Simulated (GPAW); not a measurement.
InSe2:

```xyz
6
Lattice="3.8949 0.0000 0.0000 0.0000 3.8949 0.0000 0.0000 0.0000 9.6262" Properties=species:S:1:pos:R:3 pbc="T T T"
In    1.9474    0.0000    2.8256
In    0.0000    1.9474    6.8006
Se    1.9474    1.9474    0.0000
Se    0.0000    0.0000    0.0000
Se    1.9474    0.0000    6.1010
Se    0.0000    1.9474    3.5252
```

The cell comes from a database or a generator and needn't be the stable form of this composition.

```yaml
Program: GPAW 26.7.0
Task: relaxation of cell and atoms
Functional: PBEsol
Dispersion: D3(BJ)+ATM
Potentials_or_basis: PAW data sets generated in the run's folder for this functional
Cutoff: 600 eV
Basis: pw
k_mesh: 5 × 5 × 2
Occupations: fermi-dirac, width 0.05 eV
Spin: no spin polarisation
```

At the start: pressure -5.7 GPa; volume 24.34 Å³/atom.

Where does the relaxation end?

Over 19 steps the energy falls by 50.3 meV/atom and the volume is 21.74 Å³/atom (-10.7 %); space group P4/nmm (No. 129, to 0.05 Å).

The path:
```
step  energy change (eV)  largest force (eV/Å)  pressure (GPa)  volume (Å³)
   1              0.0000                0.0735           -5.73       146.03
   2             -0.0322                0.0782           -5.42       145.13
   3             -0.2446                0.1917            0.63       132.23
   4             -0.2515                0.1451           -0.26       133.61
   5             -0.2560                0.1196           -0.45       133.78
   6             -0.2786                0.0342           -0.87       133.32
   7             -0.2866                0.1073           -0.54       132.11
   8             -0.2887                0.1175           -0.16       131.30
   9             -0.2899                0.1037            0.09       130.85
  10             -0.2917                0.0710            0.33       130.40
  11             -0.2945                0.0525            0.51       130.00
  12             -0.2972                0.0527            0.41       129.96
  13             -0.2984                0.0734            0.16       130.25
  14             -0.2989                0.0705            0.00       130.47
  15             -0.2995                0.0671           -0.15       130.68
  16             -0.3003                0.0600           -0.28       130.85
  17             -0.3013                0.0370           -0.30       130.85
  18             -0.3017                0.0108           -0.16       130.63
  19             -0.3018                0.0046           -0.03       130.45
```

Final structure:
```
CELL_PARAMETERS angstrom
3.80751 0.00000 0.00000
0.00000 3.80751 0.00000
0.00000 0.00000 8.99827
ATOMIC_POSITIONS crystal
In 0.50000 0.00000 0.29662
In 0.00000 0.50000 0.70338
Se 0.50000 0.50000 0.00000
Se 0.00000 0.00000 0.00000
Se 0.50000 0.00000 0.63009
Se 0.00000 0.50000 0.36991
```

Caveat: the real-space grid changes only in steps as the cell moves; pairwise dispersion overbinds metals, which lowers pressure and volume.

The GPAW run behind this (6 atoms in its input) took 5.3 min on one thread of AMD EPYC 9R45 (Zen 5). The host was shared with other jobs.
